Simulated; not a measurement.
# KRb2GaF6: normal modes, part 3 of 3

The task, for KRb2GaF6: relax the cell and compute the harmonic modes.

DFT PBEsol, scalar-relativistic, plane waves, PAW. Earlier steps stand in the parts before.

## (4) The reference: the undisturbed cell on the scan's mesh

The input, input.yaml:

```yaml
crystal:
  lattice:
    - [0.0, 4.3963333418, 4.3963333418]
    - [4.3963333418, 0.0, 4.3963333418]
    - [4.3963333418, 4.3963333418, 0.0]
  atoms:
    - { symbol: K, position: [0.5, 0.5, 0.5] }
    - { symbol: Rb, position: [0.75, 0.75, 0.75] }
    - { symbol: Rb, position: [0.25, 0.25, 0.25] }
    - { symbol: Ga, position: [0.0, 0.0, 0.0] }
    - { symbol: F, position: [0.7834078529, 0.2165921471, 0.7834078529] }
    - { symbol: F, position: [0.2165921471, 0.2165921471, 0.7834078529] }
    - { symbol: F, position: [0.7834078529, 0.7834078529, 0.2165921471] }
    - { symbol: F, position: [0.7834078529, 0.2165921471, 0.2165921471] }
    - { symbol: F, position: [0.2165921471, 0.7834078529, 0.2165921471] }
    - { symbol: F, position: [0.2165921471, 0.7834078529, 0.7834078529] }
basis:
  ecutwfc: 420
kpoints:
  mp_grid: { grid: [6, 6, 6] }
hamiltonian:
  xc: pbesol
scf:
  occupations: { method: gaussian, width: 0.05 }
output:
  forces: true
  stress: true
  eigenvalues: true
```

Started as:

```sh
$ dft run input.yaml --threads 2 --pin off --max-ram 5120MiB --backend cpu --events-out ev --progress --plain --runs-dir out
```

The log of the run:

```text
Warning: RAYON_NUM_THREADS=2 ignored (pool sized by the plan → 2); use --threads N
Engine: dft, x86_64-unknown-linux-gnu
Pseudopotentials: kind: paw
Pseudopotential: K, paw, valence charge 9, recommended cutoff 420 eV (normal), K.paw
Pseudopotential: Rb, paw, valence charge 9, recommended cutoff 420 eV (normal), Rb.paw
Pseudopotential: Ga, paw, valence charge 13, recommended cutoff 420 eV (normal), Ga.paw
Pseudopotential: F, paw, valence charge 7, recommended cutoff 420 eV (normal), F.paw
Functional definition: PBEsol
  exchange = pbesol_x
  correlation = pbesol_c
Crystal: 10 atoms, lattice volume = 169.942 Å³
Basis set: ecut = 420 eV, 3287 PW (Γ), exchange–correlation on 90×90×90 points (8 copies of the dense FFT grid, shifted against one another)
Bands: 51, of which v1, the nominal top of the filled ones, is band 41 counted from 1 (40 counted from 0)
Symmetry: 48 space group operations
Space group: Fm-3m (ITA 225), of the structure as read, at distance tolerance 5.5e-5 Å
k-points: 16 of 216
Non-local potential: K, projectors of the file, l = 0: 3, l = 1: 2, l = 2: 2
Non-local potential: Rb, projectors of the file, l = 0: 3, l = 1: 2, l = 2: 2
Non-local potential: Ga, projectors of the file, l = 0: 2, l = 1: 2, l = 2: 3, l = 3: 1
Non-local potential: F, projectors of the file, l = 0: 2, l = 1: 2, l = 2: 1
PAW form: soft (Blöchl's): semilocal exchange-correlation on the pseudo side does not see the compensation charge
PAW frozen core: K, regenerated for the run's functional, and the local potential with it (the file was generated under x = pbe(κ = 0.804, μ = 0.2195149727645171), c = pbe(β = 0.06672455060314922))
PAW frozen core: Rb, regenerated for the run's functional, and the local potential with it (the file was generated under x = pbe(κ = 0.804, μ = 0.2195149727645171), c = pbe(β = 0.06672455060314922))
PAW frozen core: Ga, regenerated for the run's functional, and the local potential with it (the file was generated under x = pbe(κ = 0.804, μ = 0.2195149727645171), c = pbe(β = 0.06672455060314922))
PAW frozen core: F, regenerated for the run's functional, and the local potential with it (the file was generated under x = pbe(κ = 0.804, μ = 0.2195149727645171), c = pbe(β = 0.06672455060314922))
PAW one-centre angular grid: K, 110 points (default); XC on 64 Gauss nodes
PAW one-centre angular grid: Rb, 110 points (default); XC on 64 Gauss nodes
PAW one-centre angular grid: Ga, 590 points (default); XC on 64 Gauss nodes
PAW one-centre angular grid: F, 110 points (default); XC on 64 Gauss nodes
Initial density: superposition of atomic densities (neutral atoms: chi_scale 0, normalization atom), corrected by the library's trained network
Initial wavefunctions: pseudopotential atomic-orbital guess
Functional: x = pbesol(κ = 0.804, μ = 0.12345679012345678), c = pbesol(β = 0.046)
SCF iter   1: F=—  HF=-16507.345620 eV  |F-HF|=—  |Δ(HF+E_count)|=         —  Δρ=1.18e-2  dr2=1.49e-1  ethr=1.77e-3  ⟨swp⟩=6.9  Hψ=3670  notcnv=0  defer=6
preconditioner: auto → Resta (q_TF=auto, 2.416 Å⁻¹)  ε∞=3.1  [insulator: Δε(μ)=5.935 eV  Ē_g=17.898 eV  σ=0.050 eV  W_gap=1.00  n_scr=50 (ndim 8)  ℏωp=25.8 eV  f_vac=0.110  D(μ)=0.00/eV (n_scr^D=0)  ε∞_Penn≈3.1]
SCF iter   2: F=—  HF=-16507.301800 eV  |F-HF|=—  |Δ(HF+E_count)|=   4.38e-2  Δρ=2.31e-3  dr2=3.34e-3  ethr=1.82e-4  ⟨swp⟩=2.0  Hψ=1628  notcnv=0  defer=68
SCF iter   3: F=—  HF=-16507.301286 eV  |F-HF|=—  |Δ(HF+E_count)|=   5.15e-4  Δρ=7.46e-4  dr2=6.36e-4  ethr=4.07e-6  ⟨swp⟩=2.0  Hψ=1323  notcnv=0  defer=52
automatic band count: iteration 3 solves 50 bands in place of 51: the levels show a gap, and the empty bands left out lie too high to hold charge; the band table lists the bands solved (type scf.n_extra_bands for more)
SCF iter   4: F=—  HF=-16507.301449 eV  |F-HF|=—  |Δ(HF+E_count)|=   1.63e-4  Δρ=2.39e-4  dr2=5.57e-5  ethr=7.76e-7  ⟨swp⟩=2.0  Hψ=1315  notcnv=0  defer=52
SCF iter   5: F=—  HF=-16507.301573 eV  |F-HF|=—  |Δ(HF+E_count)|=   1.24e-4  Δρ=6.39e-5  dr2=4.96e-6  ethr=6.80e-8  ⟨swp⟩=2.0  Hψ=1194  notcnv=0  defer=52
SCF iter   6: F=—  HF=-16507.301582 eV  |F-HF|=—  |Δ(HF+E_count)|=   9.31e-6  Δρ=1.45e-5  dr2=3.79e-7  ethr=6.05e-9  ⟨swp⟩=2.1  Hψ=1245  notcnv=0  defer=52
SCF iter   7: F=-16507.301583 eV  HF=-16507.301583 eV  |F-HF|=5.01e-9  |Δ(HF+E_count)|=   5.01e-7  Δρ=3.28e-6  dr2=1.26e-8  ethr=1.22e-10  ⟨swp⟩=9.5  Hψ=3813  notcnv=0
SCF 1 converged in 7 iterations: F = -16507.301583 eV  dr2 = 1.26e-8
SCF converged after 7 iterations
Free energy (F): -16507.301583 eV
Harris-Foulkes:  -16507.301583 eV  (|F-HF|=5.01e-9)
Internal energy: -16507.301583 eV  (E = F + TS)
E sigma→0 (E₀):  -16507.301583 eV
Fermi energy:    4.876622 eV
--- Per-component energies (eV) ---
  E_band       = -508.175308
  E_kinetic    = 1995.570766
  E_local      = -8108.279243  (includes V_loc(G=0)·N_el)
  E_nonlocal   = 1242.614671
  E_hartree    = 3199.578627
  E_xc         = -932.519139
  E_vxc        = -1103.600082  (∫ρ·V_xc dr)
  E_paw        = -9024.551319  (= ΣΔE_a)
  E_vpaw       = -933.647136  (= ΣTr[D̂ρ^β])
  E_aug_tail   = 0.011976  (compensation charges beyond the density's cutoff)
  E_ewald      = -4881.200784
  E_core_change = 1.472860  (= ΣΔE_core)
  E_smearing   = -0.000000  (= −TS)
  E_closure    = 0.000000  (closes the sum)
  Σ components = -16507.301583   (vs F -16507.301583, Δ=0.00e0)
--- Forces (eV/Å), atoms counted from 1 ---
  atom   1  K      0.00000000    -0.00000000    -0.00000000
  atom   2  Rb     0.00000000    -0.00000000    -0.00000000
  atom   3  Rb     0.00000000     0.00000000     0.00000000
  atom   4  Ga     0.00000000    -0.00000000     0.00000000
  atom   5  F      0.00000000    -0.00005286    -0.00000000
  atom   6  F      0.00000000     0.00000000     0.00005286
  atom   7  F      0.00000000     0.00000000    -0.00005286
  atom   8  F      0.00005286     0.00000000     0.00000000
  atom   9  F     -0.00000000     0.00005286    -0.00000000
  atom  10  F     -0.00005286    -0.00000000     0.00000000
  max |Σ_I F_I| component: 1.87e-17 eV/Å
--- Stress (GPa, compression-positive) ---
        0.009652       0.000000      -0.000000
        0.000000       0.009652       0.000000
        0.000000       0.000000       0.009652
  P = ⅓ Tr σ = 0.0097 GPa (0.097 kbar)
--- Band table (eV; the first three rows and the last of 16) ---
  k-point 0: bands = ["-23.3783", "-20.9536", "-20.9078", "-18.1369", "-17.6566", "-17.6566", "-17.6566", "-17.5520", "-17.5520", "-8.7935", "-8.7935", "-8.7935", "-8.7351", "-8.7351", "-7.0611", "-7.0611", "-7.0611", "-5.2111", "-5.2111", "-5.2111", "-5.0078", "-5.0078", "-5.0078", "-2.6660", "-0.3851", "-0.3851", "-0.3851", "0.5930", "0.5930", "0.5930", "1.2199", "1.2199", "1.2772", "1.2772", "1.2772", "1.4224", "1.4224", "1.4224", "1.8259", "1.8259", "1.8259", "7.9269", "10.9453", "10.9453", "11.5564", "11.5564", "11.5564", "11.8341", "12.3912", "12.3912"]
  k-point 1: bands = ["-23.3779", "-20.9495", "-20.9098", "-18.1507", "-17.6521", "-17.6521", "-17.6482", "-17.5571", "-17.5571", "-8.7931", "-8.7931", "-8.7926", "-8.7451", "-8.7451", "-7.0706", "-7.0412", "-7.0412", "-5.1908", "-5.1908", "-5.1691", "-5.0140", "-5.0140", "-5.0033", "-2.5884", "-0.4692", "-0.4410", "-0.4410", "0.5455", "0.5972", "0.5972", "1.2331", "1.2331", "1.2596", "1.2596", "1.2943", "1.3036", "1.4335", "1.4335", "1.7972", "1.7972", "1.8062", "8.2333", "11.1176", "11.1176", "11.3906", "11.7068", "11.7068", "11.9472", "12.3750", "12.4003"]
  k-point 2: bands = ["-23.3769", "-20.9391", "-20.9161", "-18.1774", "-17.6410", "-17.6410", "-17.6323", "-17.5692", "-17.5692", "-8.7926", "-8.7926", "-8.7910", "-8.7644", "-8.7644", "-7.0907", "-7.0018", "-7.0018", "-5.1400", "-5.1400", "-5.0784", "-5.0362", "-5.0362", "-4.9940", "-2.4189", "-0.6576", "-0.5446", "-0.5446", "0.4565", "0.6073", "0.6073", "1.0756", "1.1575", "1.1575", "1.3092", "1.3092", "1.3338", "1.4618", "1.4618", "1.7454", "1.7454", "1.7629", "8.9965", "10.9761", "11.5785", "11.5785", "12.0423", "12.0423", "12.0949", "12.2520", "12.3790"]
  k-point 15: bands = ["-23.3760", "-20.9289", "-20.9212", "-18.1833", "-17.6594", "-17.6535", "-17.6429", "-17.5615", "-17.5486", "-8.7909", "-8.7908", "-8.7905", "-8.7553", "-8.7388", "-7.0498", "-7.0408", "-7.0332", "-5.1253", "-5.0897", "-5.0819", "-5.0162", "-4.9676", "-4.9444", "-2.5250", "-0.6122", "-0.4343", "-0.4281", "0.3130", "0.5237", "0.6525", "1.1065", "1.1538", "1.1784", "1.2101", "1.2157", "1.2724", "1.2931", "1.3902", "1.5675", "1.6549", "1.7712", "9.9159", "10.7822", "11.1888", "11.5525", "11.9173", "12.4933", "12.5577", "12.7599", "13.0424"]
```

Run time: 2.1 s. Hardware: 2 threads of Intel Xeon 6975P-C (Granite Rapids), shared host; peak memory 0.58 GiB.

Reference values: F = -16507.3016 eV; pressure 0.01 GPa; largest force 0.000 eV/Å; gap on the mesh 6.10 eV.

## (5) Changed: mixing.algorithm msr1, mixing.beta 0.9, mixing.ndim 16

input.yaml: that of step 4 with these lines changed.

```diff
@@ -24,5 +24,6 @@
   occupations: { method: gaussian, width: 0.05 }
+  mixing: { algorithm: msr1, beta: 0.9, ndim: 16 }
 output:
   forces: true
+  eigenvalues: true
   stress: true
-  eigenvalues: true
```

Started as:

```sh
$ dft run input.yaml --threads 2 --pin off --max-ram 5120MiB --backend cpu --events-out ev --progress --plain --runs-dir out
```

The log of the run, shortened:

```text
Warning: RAYON_NUM_THREADS=2 ignored (pool sized by the plan → 2); use --threads N
[...]
[... 5 set-up lines as earlier in the session ...]
[...]
  atom   5  F      0.00000000    -0.00006076     0.00000000
  atom   6  F     -0.00000000     0.00000000     0.00006076
  atom   7  F      0.00000000    -0.00000000    -0.00006076
  atom   8  F      0.00006076     0.00000000     0.00000000
[...]
--- Stress (GPa, compression-positive) ---
        0.009752      -0.000000       0.000000
        0.000000       0.009752       0.000000
        0.000000      -0.000000       0.009752
  P = ⅓ Tr σ = 0.0098 GPa (0.098 kbar)
--- Band table (eV; the first three rows and the last of 16) ---
[...]
```

Wall time 2 s (2 threads of Intel Xeon 6975P-C (Granite Rapids), shared host); peak memory 0.56 GiB.

```csv
run,ending,energy change,pressure (GPa),gap (eV),force (eV/Å),cycles,time
step 4,converged,0,0.0,6.10,0.00,7,2.1 s
variant,converged,0.0 meV/atom,0.0,6.10,0.00,7,2 s
```

Energy and cycle count are those of the reference, so the change (mixing) left the result and the number of cycles as they were.

## (6) Zone-centre phonons by finite displacements

input.yaml: that of step 4 with these lines changed.

```diff
@@ -25,4 +25,8 @@
 output:
-  forces: true
-  stress: true
   eigenvalues: true
+phonons:
+  method: fd
+  supercell: [1, 1, 1]
+  amplitude: 0.02
+  eigenvectors: true
+  dielectric: false
```

Started as:

```sh
$ dft run input.yaml --threads 2 --pin off --max-ram 5120MiB --backend cpu --events-out ev --progress --plain --runs-dir out
```

The log of the run, shortened:

```text
Warning: RAYON_NUM_THREADS=2 ignored (pool sized by the plan → 2); use --threads N
[...]
[... 5 set-up lines as earlier in the session ...]
[...]
  ASR residual per site (eV/Å²): 4.79e-4 2.18e-4 2.18e-4 5.12e-4 1.13e-4 1.13e-4 1.13e-4 1.13e-4 1.13e-4 1.13e-4
  Γ frequencies (cm⁻¹): -54.22 -54.22 -54.22 0.00 0.00 0.00 59.58 59.58 59.58 59.87 59.87 59.87 144.92 144.92 144.92 175.75 175.75 175.75 245.68 245.68 245.68 271.33 271.33 271.33 381.80 381.80 474.64 474.64 474.64 530.36
  density of states and harmonic sums: on the 12×12×12 q-mesh, interpolated from the force constants of a 1×1×1 supercell (no non-analytic term)
  largest difference from the sums on the solved wave vectors: F 7.16e-1 eV, S 9.75e-4 and C_V 2.58e-4 eV/K
[...]
```

Wall time 39 s (2 threads of Intel Xeon 6975P-C (Granite Rapids), shared host); peak memory 0.83 GiB.

Wavenumbers in cm⁻¹, from the file of eigenvectors (i: imaginary; no LO–TO term): 1: 54i, 2: 54i, 3: 54i, 4: 0, 5: 0, 6: 0, 7: 60, 8: 60, 9: 60, 10: 60, 11: 60, 12: 60, 13: 145, 14: 145, 15: 145, 16: 176, 17: 176, 18: 176, 19: 246, 20: 246, 21: 246, 22: 271, 23: 271, 24: 271, 25: 382, 26: 382, 27: 475, 28: 475, 29: 475, 30: 530. Three modes near zero are the rigid translations.

## (7) What came out

The summary covers parts 1 to 3. Changes of volume or cell count from the first structure of part 1.

| quantity | value |
| --- | --- |
| relaxed cell (conventional) | a = 8.793 Å, b = 8.793 Å, c = 8.793 Å, α = 90.00°, β = 90.00°, γ = 90.00° |
| space group (0.01 Å) | Fm-3m (No. 225) |
| volume | 16.99 Å³/atom |
| formation energy (elements from runs with the same settings, not shown) | -2.82 eV/atom |
| modes | 30 from 54i to 530 cm⁻¹ |
| step 5, run with mixing.algorithm msr1, mixing.beta 0.9, mixing.ndim 16 (against step 4) | 0.0 meV/atom |

Relaxation raised the volume by 1.2 %. 3 modes are unstable at this geometry, the strongest at 54i cm⁻¹.
